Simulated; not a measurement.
Program: an electronic-structure code.

input.yaml

```yaml
crystal:
  lattice:
    - [0.0, 6.028058, 6.028058]
    - [6.028058, 0.0, 6.028058]
    - [6.028058, 6.028058, 0.0]
  atoms:
    - { symbol: K, position: [0.27977013, 0.25700843, 0.25009698] }
    - { symbol: K, position: [0.78678667, 0.70256141, 0.77181222] }
    - { symbol: Bi, position: [0.74843839, 0.24537984, 0.21351158] }
    - { symbol: Bi, position: [0.22188238, 0.79606149, 0.74907135] }
    - { symbol: Bi, position: [0.23401666, 0.76140922, 0.2654758] }
    - { symbol: Bi, position: [0.7263822, 0.25301108, 0.76422095] }
    - { symbol: Bi, position: [0.27351114, 0.24145627, 0.76197499] }
    - { symbol: Bi, position: [0.79251517, 0.72105031, 0.24660506] }
    - { symbol: F, position: [0.75182904, 0.55534846, 0.55154481] }
    - { symbol: F, position: [0.13855055, 0.4875446, 0.47813738] }
    - { symbol: F, position: [0.51091031, 0.76358248, 0.23168435] }
    - { symbol: F, position: [0.50158199, 0.11453162, 0.89231977] }
    - { symbol: F, position: [0.46385017, 0.87230891, 0.49299059] }
    - { symbol: F, position: [0.2660934, 0.53054081, 0.67718979] }
    - { symbol: F, position: [0.47482727, 0.16968276, 0.46667109] }
    - { symbol: F, position: [0.89604683, 0.45091959, 0.18170345] }
    - { symbol: F, position: [0.46033052, 0.46997488, 0.89659308] }
    - { symbol: F, position: [0.46249783, 0.49219422, 0.18833586] }
    - { symbol: F, position: [0.12099649, 0.81450615, 0.53682446] }
    - { symbol: F, position: [0.7727895, 0.17243832, 0.50627603] }
    - { symbol: F, position: [0.12789447, 0.15936775, 0.08432746] }
    - { symbol: F, position: [0.84760647, 0.84253508, 0.93490935] }
    - { symbol: F, position: [0.05040226, 0.11262768, 0.65821764] }
    - { symbol: F, position: [0.12427416, 0.62968696, 0.09808491] }
    - { symbol: F, position: [0.92623226, 0.88617018, 0.29406049] }
    - { symbol: F, position: [0.95025395, 0.3428282, 0.85469625] }
    - { symbol: F, position: [0.70306183, 0.1078495, 0.07329246] }
    - { symbol: F, position: [0.34879256, 0.90651802, 0.84759532] }
basis:
  ecutwfc: 420.0
kpoints:
  mp_grid: { grid: [2, 2, 2] }
hamiltonian:
  xc: lda
scf:
  occupations: { method: fermi_dirac, width: 0.05 }
  lower_state_search: "off"
  max_iter: 66
md:
  timestep: 3.0
  n_steps: 25
  ensemble: nvt_langevin
  temperature: 1170.0
  initial_velocities: maxwell_boltzmann
  seed: 600014
  temperature_schedule: [{ n_steps: 500, end_temperature: 100.0 }]
```

Command:

```bash
$ dft run input.yaml --threads 4 --pin off --max-ram 10240MiB --backend cpu --events-out ev --progress --plain --runs-dir out
```

Problem. What does the program answer?

Solution. The input was rejected before any iteration.

```
Error: invalid value for `md.temperature_schedule`: takes 500 steps (the sum of its n_steps), more than the run's md.n_steps: 25 — raise that, or shorten the schedule
```

Time and hardware: the LDA dynamics run behind this (28 atoms in its input) lasted 0.15 s of wall time on 4 threads of AMD EPYC 7R13 (Zen 3), with a peak memory of 0.13 GiB. The host was shared, and the program was a development build.
